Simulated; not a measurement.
# LiCl2: a trial structure relaxed

The task: take a trial cell of LiCl2 to zero force and stress.

Computed with an electronic-structure code (DFT PBE, scalar-relativistic, plane waves, PAW, unless a step's input says otherwise).

1 further run of the same task is left out (it didn't finish).

**1. The structure to begin with**

It takes space group P6/mmm (No. 191, hexagonal). The conventional cell has a = 4.293 Å, b = 4.293 Å, c = 4.262 Å, α = 90.00°, β = 90.00°, γ = 120.00°. Li (site symmetry 6/mmm) is surrounded by 12 Cl at 3.27 Å. Cl (site symmetry -6m2) is surrounded by 3 Cl at 2.48 Å and 6 Li at 3.27 Å.

Coordinates:

```
Li Cl
1.0
     4.29336    0.00000    0.00000
    -2.14668    3.71816    0.00000
     0.00000    0.00000    4.26195
Li Cl
1 2
Direct
  0.00000 0.00000 0.00000
  0.33333 0.66667 0.50000
  0.66667 0.33333 0.50000
```

A structure generator made this guess: species swapped into a database cell of TbGa2 (P6/mmm, No. 191), with Li on the Tb sites and Cl on the Ga sites. The dimensions are guesses.

**2. A first look at the guess**

input.yaml

```yaml
crystal:
  lattice:
    - [4.29335887, 0.0, 0.0]
    - [-2.14667944, 3.71815785, 0.0]
    - [0.0, 0.0, 4.26195001]
  atoms:
    - { symbol: Li, position: [0.0, 0.0, 0.0] }
    - { symbol: Cl, position: [0.33333333, 0.66666667, 0.5] }
    - { symbol: Cl, position: [0.66666667, 0.33333333, 0.5] }
basis:
  ecutwfc: 420
kpoints:
  mp_grid: { grid: [6, 6, 4] }
hamiltonian:
  xc: pbe
scf:
  occupations: { method: gaussian, width: 0.1 }
  lower_state_search: "off"
output:
  forces: true
  stress: true
  eigenvalues: true
```

Started as:

```sh
$ dft run input.yaml --threads 1 --pin off --max-ram 2048MiB --backend cpu --events-out ev --progress --plain --runs-dir out
```

The program printed, shortened:

```text
[...]
SCF converged after 6 iterations
Free energy (F): -2364.487152 eV
[...]
E sigma→0 (E₀):  -2364.484100 eV
Entropy (-TS):   -0.006104 eV (-2.035 meV/atom)
Fermi energy:    3.548917 eV
[...]
--- Forces (eV/Å), atoms counted from 1 ---
  atom   1  Li    -0.00000000    -0.00000000     0.00000000
  atom   2  Cl    -0.00000000    -0.00000000     0.00000000
  atom   3  Cl     0.00000000     0.00000000     0.00000000
[...]
--- Stress (GPa, compression-positive) ---
       15.524309      -0.000000       0.000000
       -0.000000      15.524309       0.000000
        0.000000       0.000000      -7.112237
  P = ⅓ Tr σ = 7.9788 GPa (79.788 kbar)
--- Band table (eV; the first three rows and the last of 21) ---
  k-point 0: bands = ["-44.6847", "-13.6394", "-9.6943", "-1.9645", "-1.9645", "-1.1486", "2.0027", "2.0272", "2.0272", "4.9553", "9.8386", "11.5420", "11.5420"]
[...]
```

Run time: 1.8 s. Hardware: 1 thread of Arm Neoverse V1, shared host; peak memory 0.29 GiB.

The probe gives pressure 8.0 GPa, largest force 0.00 eV/Å, gap on this mesh none (metal). A guess like this is first relaxed loosely on the coarse mesh.

**3. Rough relaxation on the coarse mesh**

input.yaml: that of step 2 with these lines changed.

```diff
@@ -22 +22,6 @@
   eigenvalues: true
+relax:
+  adjacent_minimum: "off"
+  f_tol: 0.04
+  max_steps: 70
+  cell: { stress_tol: 0.4 }
```

Started as:

```sh
$ dft run input.yaml --threads 1 --pin off --max-ram 2048MiB --backend cpu --events-out ev --progress --plain --runs-dir out
```

The program printed:

```text
Warning: RAYON_NUM_THREADS=1 ignored (pool sized by the plan → 1); use --threads N
Engine: dft, aarch64-unknown-linux-gnu
Pseudopotentials: kind: paw
Pseudopotential: Li, paw, valence charge 3, recommended cutoff 420 eV (normal), Li.paw
Pseudopotential: Cl, paw, valence charge 7, recommended cutoff 420 eV (normal), Cl.paw
Functional definition: PBE
  parameter kappa = 0.804
  parameter beta = 0.06672455060314922
  exchange = pbe_x(kappa = kappa, mu = beta*pi^2/3)
  correlation = pbe_c(beta = beta)
Crystal: 3 atoms, lattice volume = 68.035 Å³
Basis set: ecut = 420 eV, 1317 PW (Γ), exchange–correlation on 60×60×60 points (8 copies of the dense FFT grid, shifted against one another)
Bands: 13, of which v1, the nominal top of the filled ones, is band 9 counted from 1 (8 counted from 0)
Symmetry: 24 space group operations
Space group: P6/mmm (ITA 191), of the structure as read, at distance tolerance 4.1e-5 Å
k-points: 21 of 144
Non-local potential: Li, projectors of the file, l = 0: 3, l = 1: 2, l = 2: 1
Non-local potential: Cl, projectors of the file, l = 0: 2, l = 1: 2, l = 2: 2
PAW form: soft (Blöchl's): semilocal exchange-correlation on the pseudo side does not see the compensation charge
PAW one-centre angular grid: Li, 110 points (default); XC on 64 Gauss nodes
PAW one-centre angular grid: Cl, 110 points (default); XC on 64 Gauss nodes
Initial density: superposition of atomic densities (neutral atoms: chi_scale 0, normalization atom), corrected by the library's trained network
Initial wavefunctions: pseudopotential atomic-orbital guess
Functional: x = pbe(κ = 0.804, μ = 0.2195149727645171), c = pbe(β = 0.06672455060314922)
SCF iter   1: F=—  HF=-2364.487088 eV  |F-HF|=—  |Δ(HF+E_count)|=         —  Δρ=2.07e-3  dr2=1.66e-3  ethr=1.77e-3  ⟨swp⟩=5.6  Hψ=1603  notcnv=0
preconditioner: auto → LDOS  [insulator: Δε(μ)=0.443 eV  Ē_g=11.305 eV  σ=0.100 eV  W_gap=0.73  n_scr=8 (ndim 8)  ℏωp=17.4 eV  f_vac=0.036  D(μ)=1.22/eV (n_scr^D=8)  ε∞_Penn≈3.4  β→1.0]
SCF iter   2: F=—  HF=-2364.487167 eV  |F-HF|=—  |Δ(HF+E_count)|=   7.94e-5  Δρ=4.18e-4  dr2=6.59e-5  ethr=9.75e-6  ⟨swp⟩=2.1  Hψ=648  notcnv=0
SCF iter   3: F=—  HF=-2364.487150 eV  |F-HF|=—  |Δ(HF+E_count)|=   1.73e-5  Δρ=5.15e-5  dr2=7.92e-7  ethr=3.88e-7  ⟨swp⟩=2.3  Hψ=405  notcnv=0
iter 4 did not close the SCF: its close was put off for the readings that it lacked (scf_convergence_deferred on its scf_iter line)
SCF iter   4: F=-2364.487152 eV  HF=-2364.487152 eV  |F-HF|=2.88e-8  |Δ(HF+E_count)|=   2.71e-6  Δρ=7.46e-6  dr2=3.21e-8  ethr=4.66e-9  ⟨swp⟩=2.0  Hψ=428  notcnv=0
iter 5 did not close the SCF: its close was put off for the readings that it lacked (scf_convergence_deferred on its scf_iter line)
SCF iter   5: F=-2364.487152 eV  HF=-2364.487152 eV  |F-HF|=6.10e-10  |Δ(HF+E_count)|=   3.91e-8  Δρ=1.97e-6  dr2=2.36e-9  ethr=1.89e-10  ⟨swp⟩=2.0  Hψ=426  notcnv=0
SCF iter   6: F=-2364.487152 eV  HF=-2364.487152 eV  |F-HF|=1.41e-11  |Δ(HF+E_count)|=  1.42e-10  Δρ=3.29e-7  dr2=8.45e-11  ethr=1.39e-11  ⟨swp⟩=2.6  Hψ=885  notcnv=0
SCF 1 converged in 6 iterations: F = -2364.487152 eV  dr2 = 8.45e-11
relax step   1: F+E_penalty+E_count = -2364.48715234 eV  Δ(F+E_penalty+E_count) = +0.000e0 eV  max|allowed force component| = 1.110e-16 eV/Å  Δτ_max = 0.0000 Å  P = +7.979 GPa  Ω = 68.035 Å³  (6 SCF iters, dr2 threshold 1.00e-7 eV, accepted)
Crystal: 3 atoms, lattice volume = 71.684 Å³
Basis set: ecut = 420 eV, 1387 PW (Γ), exchange–correlation on 60×60×60 points (8 copies of the dense FFT grid, shifted against one another)
Initial density: handed on by an earlier stage of this run
Initial wavefunctions: those handed on with the density
iter 1 solved again at ethr=5.26e-5 eV; its pass at ethr=3.10e-3 eV (dr2=8.94e-3 eV) is discarded
SCF iter   1: F=—  HF=-2365.061854 eV  |F-HF|=—  |Δ(HF+E_count)|=         —  Δρ=3.39e-3  dr2=8.71e-3  ethr=5.26e-5  ⟨swp⟩=1.8  Hψ=2227  notcnv=0
preconditioner: auto → LDOS  [insulator: Δε(μ)=0.300 eV  Ē_g=11.187 eV  σ=0.100 eV  W_gap=0.72  n_scr=8 (ndim 8)  ℏωp=17.0 eV  f_vac=0.054  D(μ)=1.24/eV (n_scr^D=8)  ε∞_Penn≈3.3  β→1.0]
SCF iter   2: F=—  HF=-2365.061677 eV  |F-HF|=—  |Δ(HF+E_count)|=   1.77e-4  Δρ=1.19e-3  dr2=1.07e-3  ethr=5.12e-5  ⟨swp⟩=2.0  Hψ=521  notcnv=0
SCF iter   3: F=—  HF=-2365.061412 eV  |F-HF|=—  |Δ(HF+E_count)|=   2.65e-4  Δρ=1.82e-4  dr2=2.81e-5  ethr=6.30e-6  ⟨swp⟩=2.0  Hψ=432  notcnv=0
SCF iter   4: F=—  HF=-2365.061385 eV  |F-HF|=—  |Δ(HF+E_count)|=   2.76e-5  Δρ=1.85e-5  dr2=3.19e-7  ethr=1.65e-7  ⟨swp⟩=2.4  Hψ=452  notcnv=0
SCF iter   5: F=-2365.061385 eV  HF=-2365.061385 eV  |F-HF|=5.66e-10  |Δ(HF+E_count)|=   4.19e-7  Δρ=2.98e-6  dr2=6.79e-9  ethr=1.76e-9  ⟨swp⟩=5.0  Hψ=1372  notcnv=0
SCF 2 converged in 5 iterations: F = -2365.061385 eV  dr2 = 6.79e-9
relax step   2: F+E_penalty+E_count = -2365.06138510 eV  Δ(F+E_penalty+E_count) = -5.742e-1 eV  max|allowed force component| = 1.665e-16 eV/Å  Δτ_max = 0.0000 Å  P = +3.291 GPa  Ω = 71.684 Å³  energy of the carried Pulay correction = -3.598e-5 eV  (5 SCF iters, dr2 threshold 3.00e-7 eV, accepted)
Crystal: 3 atoms, lattice volume = 72.384 Å³
iter 1 solved again at ethr=2.95e-5 eV; its pass at ethr=3.10e-3 eV (dr2=5.01e-3 eV) is discarded
SCF iter   1: F=—  HF=-2365.295363 eV  |F-HF|=—  |Δ(HF+E_count)|=         —  Δρ=2.49e-3  dr2=5.10e-3  ethr=2.95e-5  ⟨swp⟩=1.8  Hψ=2249  notcnv=0
preconditioner: auto → LDOS  [insulator: Δε(μ)=0.207 eV  Ē_g=11.184 eV  σ=0.100 eV  W_gap=0.68  n_scr=8 (ndim 8)  ℏωp=16.9 eV  f_vac=0.022  D(μ)=1.21/eV (n_scr^D=8)  ε∞_Penn≈3.3  β→1.0]
SCF iter   2: F=—  HF=-2365.295392 eV  |F-HF|=—  |Δ(HF+E_count)|=   2.90e-5  Δρ=9.71e-4  dr2=7.84e-4  ethr=2.95e-5  ⟨swp⟩=2.0  Hψ=434  notcnv=0
SCF iter   3: F=—  HF=-2365.295206 eV  |F-HF|=—  |Δ(HF+E_count)|=   1.86e-4  Δρ=1.19e-4  dr2=1.07e-5  ethr=4.61e-6  ⟨swp⟩=2.0  Hψ=424  notcnv=0
SCF iter   4: F=—  HF=-2365.295166 eV  |F-HF|=—  |Δ(HF+E_count)|=   3.97e-5  Δρ=1.60e-5  dr2=2.13e-7  ethr=1.76e-9  ⟨swp⟩=5.1  Hψ=1657  notcnv=0
SCF iter   5: F=-2365.295166 eV  HF=-2365.295166 eV  |F-HF|=3.63e-9  |Δ(HF+E_count)|=   1.39e-7  Δρ=2.81e-6  dr2=7.91e-9  ethr=1.25e-9  ⟨swp⟩=3.0  Hψ=1133  notcnv=0
SCF 3 converged in 5 iterations: F = -2365.295166 eV  dr2 = 7.91e-9
relax step   3: F+E_penalty+E_count = -2365.29516604 eV  Δ(F+E_penalty+E_count) = -2.338e-1 eV  max|allowed force component| = 1.789e-16 eV/Å  Δτ_max = 0.0000 Å  P = +1.208 GPa  Ω = 72.384 Å³  energy of the carried Pulay correction = -4.453e-5 eV  (5 SCF iters, dr2 threshold 3.00e-7 eV, accepted)
Crystal: 3 atoms, lattice volume = 71.341 Å³
Basis set: ecut = 420 eV, 1351 PW (Γ), exchange–correlation on 60×60×60 points (8 copies of the dense FFT grid, shifted against one another)
iter 1 solved again at ethr=2.16e-5 eV; its pass at ethr=3.10e-3 eV (dr2=3.68e-3 eV) is discarded
SCF iter   1: F=—  HF=-2365.375621 eV  |F-HF|=—  |Δ(HF+E_count)|=         —  Δρ=2.15e-3  dr2=3.75e-3  ethr=2.16e-5  ⟨swp⟩=1.7  Hψ=2324  notcnv=0
preconditioner: auto → none  [insulator: Δε(μ)=0.125 eV  Ē_g=11.223 eV  σ=0.100 eV  W_gap=0.55  n_scr=8 (ndim 8)  ℏωp=17.0 eV  f_vac=0.005  D(μ)=1.24/eV (n_scr^D=8)  ε∞_Penn≈3.3]
SCF iter   2: F=—  HF=-2365.375156 eV  |F-HF|=—  |Δ(HF+E_count)|=   4.65e-4  Δρ=7.69e-4  dr2=3.78e-4  ethr=2.16e-5  ⟨swp⟩=2.4  Hψ=445  notcnv=0
SCF iter   3: F=—  HF=-2365.375382 eV  |F-HF|=—  |Δ(HF+E_count)|=   2.26e-4  Δρ=1.82e-4  dr2=1.57e-5  ethr=2.22e-6  ⟨swp⟩=2.8  Hψ=496  notcnv=0
SCF iter   4: F=—  HF=-2365.375364 eV  |F-HF|=—  |Δ(HF+E_count)|=   1.85e-5  Δρ=1.68e-5  dr2=2.03e-7  ethr=9.23e-8  ⟨swp⟩=2.0  Hψ=441  notcnv=0
iter 5 did not close the SCF: its close was put off for the readings that it lacked (scf_convergence_deferred on its scf_iter line)
SCF iter   5: F=-2365.375364 eV  HF=-2365.375364 eV  |F-HF|=6.41e-9  |Δ(HF+E_count)|=   5.70e-7  Δρ=2.18e-6  dr2=2.71e-9  ethr=1.20e-9  ⟨swp⟩=2.1  Hψ=434  notcnv=0
SCF iter   6: F=-2365.375364 eV  HF=-2365.375364 eV  |F-HF|=1.96e-11  |Δ(HF+E_count)|=   7.50e-9  Δρ=8.24e-8  dr2=4.55e-12  ethr=1.60e-11  ⟨swp⟩=2.9  Hψ=1244  notcnv=0
SCF 4 converged in 6 iterations: F = -2365.375364 eV  dr2 = 4.55e-12
relax step   4: F+E_penalty+E_count = -2365.37536417 eV  Δ(F+E_penalty+E_count) = -8.020e-2 eV  max|allowed force component| = 1.419e-16 eV/Å  Δτ_max = 0.0000 Å  P = +0.288 GPa  Ω = 71.341 Å³  energy of the carried Pulay correction = -3.724e-5 eV  (6 SCF iters, dr2 threshold 3.00e-7 eV, accepted)
Crystal: 3 atoms, lattice volume = 70.862 Å³
Basis set: ecut = 420 eV, 1327 PW (Γ), exchange–correlation on 60×60×60 points (8 copies of the dense FFT grid, shifted against one another)
iter 1 solved again at ethr=3.04e-6 eV; its pass at ethr=3.10e-3 eV (dr2=5.17e-4 eV) is discarded
SCF iter   1: F=—  HF=-2365.379952 eV  |F-HF|=—  |Δ(HF+E_count)|=         —  Δρ=7.26e-4  dr2=4.00e-4  ethr=3.04e-6  ⟨swp⟩=2.0  Hψ=2242  notcnv=0
preconditioner: auto → none  [metal: Δε(μ)=0.094 eV  Ē_g=11.254 eV  σ=0.100 eV  W_gap=0.45  n_scr=8 (ndim 8)  ℏωp=17.1 eV  f_vac=0.005  D(μ)=1.30/eV (n_scr^D=8)]
SCF iter   2: F=—  HF=-2365.379907 eV  |F-HF|=—  |Δ(HF+E_count)|=   4.57e-5  Δρ=2.61e-4  dr2=3.91e-5  ethr=2.35e-6  ⟨swp⟩=2.1  Hψ=433  notcnv=0
SCF iter   3: F=—  HF=-2365.379888 eV  |F-HF|=—  |Δ(HF+E_count)|=   1.84e-5  Δρ=6.23e-5  dr2=1.72e-6  ethr=2.30e-7  ⟨swp⟩=2.8  Hψ=497  notcnv=0
iter 4 did not close the SCF: its close was put off for the readings that it lacked (scf_convergence_deferred on its scf_iter line)
SCF iter   4: F=-2365.379893 eV  HF=-2365.379892 eV  |F-HF|=4.65e-8  |Δ(HF+E_count)|=   4.19e-6  Δρ=5.57e-6  dr2=2.48e-8  ethr=1.01e-8  ⟨swp⟩=2.0  Hψ=441  notcnv=0
iter 5 did not close the SCF: its close was put off for the readings that it lacked (scf_convergence_deferred on its scf_iter line)
SCF iter   5: F=-2365.379893 eV  HF=-2365.379893 eV  |F-HF|=6.97e-10  |Δ(HF+E_count)|=   5.63e-8  Δρ=7.36e-7  dr2=3.34e-10  ethr=1.46e-10  ⟨swp⟩=2.0  Hψ=431  notcnv=0
SCF iter   6: F=-2365.379893 eV  HF=-2365.379893 eV  |F-HF|=2.73e-12  |Δ(HF+E_count)|=  8.09e-10  Δρ=3.02e-8  dr2=4.95e-13  ethr=1.97e-12  ⟨swp⟩=2.0  Hψ=929  notcnv=0
SCF 5 converged in 6 iterations: F = -2365.379893 eV  dr2 = 4.95e-13
relax step   5: F+E_penalty+E_count = -2365.37989255 eV  Δ(F+E_penalty+E_count) = -4.528e-3 eV  max|allowed force component| = 7.710e-17 eV/Å  Δτ_max = 0.0000 Å  P = +0.094 GPa  Ω = 70.862 Å³  energy of the carried Pulay correction = -3.358e-5 eV  (6 SCF iters, dr2 threshold 3.00e-7 eV, accepted)
Basis set: ecut = 420 eV, 1327 PW (Γ), exchange–correlation on 64×64×50 points (8 copies of the dense FFT grid, shifted against one another)
Initial wavefunctions: pseudopotential atomic-orbital guess (no wavefunctions were taken with the density)
iter 1 solved again at ethr=6.49e-6 eV; its pass at ethr=3.10e-3 eV (dr2=1.10e-3 eV) is discarded
SCF iter   1: F=—  HF=-2365.379219 eV  |F-HF|=—  |Δ(HF+E_count)|=         —  Δρ=3.10e-4  dr2=3.62e-6  ethr=6.49e-6  ⟨swp⟩=2.0  Hψ=2024  notcnv=0
eigensolver tolerance schedule: the retry pair's looser diagonalisation over-reported the residual by 303.86 of it (diagonalisation noise at 1.76 of the residual, at the tolerance the schedule requests for it); recorded, not acted on — ethr = c·dr2/N_el stays at c = 1.0e-1
preconditioner: auto → none  [metal: Δε(μ)=0.094 eV  Ē_g=11.267 eV  σ=0.100 eV  W_gap=0.45  n_scr=8 (ndim 8)  ℏωp=17.1 eV  f_vac=0.008  D(μ)=1.31/eV (n_scr^D=8)]
SCF iter   2: F=—  HF=-2365.380446 eV  |F-HF|=—  |Δ(HF+E_count)|=   1.23e-3  Δρ=1.56e-4  dr2=9.08e-7  ethr=2.13e-8  ⟨swp⟩=2.0  Hψ=452  notcnv=0
SCF iter   3: F=—  HF=-2365.380880 eV  |F-HF|=—  |Δ(HF+E_count)|=   4.35e-4  Δρ=1.81e-5  dr2=4.50e-8  ethr=5.34e-9  ⟨swp⟩=2.0  Hψ=448  notcnv=0
SCF iter   4: F=—  HF=-2365.380886 eV  |F-HF|=—  |Δ(HF+E_count)|=   5.52e-6  Δρ=2.42e-6  dr2=3.96e-9  ethr=2.65e-10  ⟨swp⟩=2.0  Hψ=451  notcnv=0
iter 5 did not close the SCF: its close was put off for the readings that it lacked (scf_convergence_deferred on its scf_iter line)
SCF iter   5: F=-2365.380886 eV  HF=-2365.380886 eV  |F-HF|=1.76e-10  |Δ(HF+E_count)|=   1.04e-8  Δρ=2.73e-7  dr2=3.66e-11  ethr=2.33e-11  ⟨swp⟩=2.1  Hψ=424  notcnv=0
SCF iter   6: F=-2365.380886 eV  HF=-2365.380886 eV  |F-HF|=5.00e-12  |Δ(HF+E_count)|=  1.95e-10  Δρ=3.69e-8  dr2=1.72e-12  ethr=1.00e-12  ⟨swp⟩=1.7  Hψ=860  notcnv=0
SCF 6 converged in 6 iterations: F = -2365.380886 eV  dr2 = 1.72e-12
relax step   6: F+E_penalty+E_count = -2365.38088585 eV  Δ(F+E_penalty+E_count) = -9.933e-4 eV  max|allowed force component| = 3.701e-17 eV/Å  Δτ_max = 0.0000 Å  P = +0.121 GPa  Ω = 70.862 Å³  stress off target by 1.70e-1 GPa  SCF on the basis re-selected at this cell (its energy is not comparable with the rows above)  (6 SCF iters)
basis re-selected at this cell: Δ(F+E_penalty+E_count) = -9.933e-4 eV, ΔP = +0.027 GPa vs the last step (what re-selecting the basis moved, of the pressure what is left beyond the Pulay correction that the steps carried, after the strain that the cell walked since its last selection, with what the two solves' SCF thresholds leave and, on support functions, any second-order correction that the steps lacked; it is no measure of the basis error at this ecutwfc). The dense FFT grid was sized anew with the basis: this SCF ran on 32×32×25 points, the steps before it on 30×30×30, so part of this shift can come from that change (see relax.cell in the input reference). This SCF's stress stands 1.70e-1 GPa from its target on what of the cell is left free (relax.cell.stress_tol is 4.00e-1 GPa) and its largest allowed force component is 3.70e-17 eV/Å (relax.f_tol is 4.00e-2 eV/Å): within both
SCF converged after 6 iterations
Free energy (F): -2365.380886 eV
Harris-Foulkes:  -2365.380886 eV  (|F-HF|=5.00e-12)
Internal energy: -2365.374361 eV  (E = F + TS)
E sigma→0 (E₀):  -2365.377624 eV
Entropy (-TS):   -0.006525 eV (-2.175 meV/atom)
Fermi energy:    1.915399 eV
--- Per-component energies (eV) ---
  E_band       = -143.919208
  E_kinetic    = 340.642404
  E_local      = -641.387787  (includes V_loc(G=0)·N_el)
  E_nonlocal   = 23.828831
  E_hartree    = 197.292401
  E_xc         = -223.595947
  E_vxc        = -255.986095  (∫ρ·V_xc dr)
  E_paw        = -1338.760074  (= ΣΔE_a)
  E_vpaw       = -5.601533  (= ΣTr[D̂ρ^β])
  E_aug_tail   = 0.000194  (compensation charges beyond the density's cutoff)
  E_ewald      = -723.394384
  E_smearing   = -0.006525  (= −TS)
  E_closure    = 0.000000  (closes the sum)
  Σ components = -2365.380886   (vs F -2365.380886, Δ=0.00e0)
--- Forces (eV/Å), atoms counted from 1 ---
  atom   1  Li     0.00000000     0.00000000     0.00000000
  atom   2  Cl    -0.00000000     0.00000000    -0.00000000
  atom   3  Cl     0.00000000    -0.00000000     0.00000000
  max |Σ_I F_I| component: 5.24e-31 eV/Å
--- Stress (GPa, compression-positive) ---
        0.095952      -0.000000       0.000000
       -0.000000       0.095952       0.000000
        0.000000       0.000000       0.170373
  P = ⅓ Tr σ = 0.1208 GPa (1.208 kbar)
--- Band table (eV; the first three rows and the last of 21) ---
  k-point 0: bands = ["-45.0862", "-13.3017", "-11.1308", "-1.8997", "-1.8997", "-0.1344", "0.8129", "0.8129", "1.4771", "5.0589", "9.3869", "9.8155", "9.8155"]
  k-point 1: bands = ["-45.0859", "-13.1907", "-11.0501", "-1.7746", "-1.7746", "-1.2384", "0.8627", "0.9752", "0.9752", "5.8963", "9.6283", "9.6509", "9.6509"]
  k-point 2: bands = ["-45.0856", "-13.0736", "-10.9664", "-2.0787", "-1.6418", "-1.6418", "0.3207", "1.1514", "1.1514", "6.5046", "9.2304", "9.3868", "9.3868"]
  k-point 20: bands = ["-45.0856", "-12.1430", "-12.1430", "-2.5271", "-1.0019", "-1.0019", "-0.0083", "-0.0083", "2.5412", "6.5237", "6.9072", "9.0501", "9.0501"]
--- Relaxed structure (5 steps of the walk, 5 accepted, 1 SCFs on fresh bases) ---
  F+E_penalty+E_count = -2365.38088585 eV   max|allowed force component| = 3.701e-17 eV/Å   (the final SCF, on the basis selected at the relaxed cell)
  cell:  # Å, volume = 70.8615 Å³
    - [4.7685370556300235, 3.2062500661153653e-9, 0.0]
    - [-2.3842685305917057, 4.129674227459924, 0.0]
    - [0.0, 0.0, 3.5984017173672096]
  atoms:
    - { symbol: Li, position: [3.7224837568841972e-34, -1.501781157852054e-34, 0.0] }
    - { symbol: Cl, position: [0.33333333333333326, 0.6666666666666665, 0.49999999999999994] }
    - { symbol: Cl, position: [0.6666666666666665, 0.33333333333333326, 0.49999999999999994] }
```

Wall time 8.5 s (1 thread of Arm Neoverse V1, shared host); peak memory 0.31 GiB.

The steps of the relaxation:

```
step  energy from step 1 (eV/cell)  largest force component (eV/Å)  pressure (GPa)  volume (Å³)
   1                        0.0000                          0.0000            7.98        68.04
   2                       -0.5742                          0.0000            3.29        71.68
   3                       -0.8080                          0.0000            1.21        72.38
   4                       -0.8882                          0.0000            0.29        71.34
   5                       -0.8927                          0.0000            0.09        70.86
   6                       -0.8937                          0.0000            0.12        70.86
```

Step 1 is the start. Step 6 repeats the geometry before it on a plane-wave basis chosen anew for that cell, so its energy need not be comparable with the rows above.

|  | before | after | change |
| --- | --- | --- | --- |
| a (Å) | 4.293 | 4.769 | +11.1 % |
| b (Å) | 4.293 | 4.769 | +11.1 % |
| c (Å) | 4.262 | 3.598 | -15.6 % |
| volume (Å³/atom) | 22.68 | 23.62 | +4.2 % |
| shortest distance (Å) | 2.479 | 2.753 | +11.1 % |
| space group (0.01 Å) | P6/mmm | P6/mmm | same |

Forces and stress were held to the start's 24 operations: a distortion of lower symmetry was not tested.

[end of part 1 of 2]
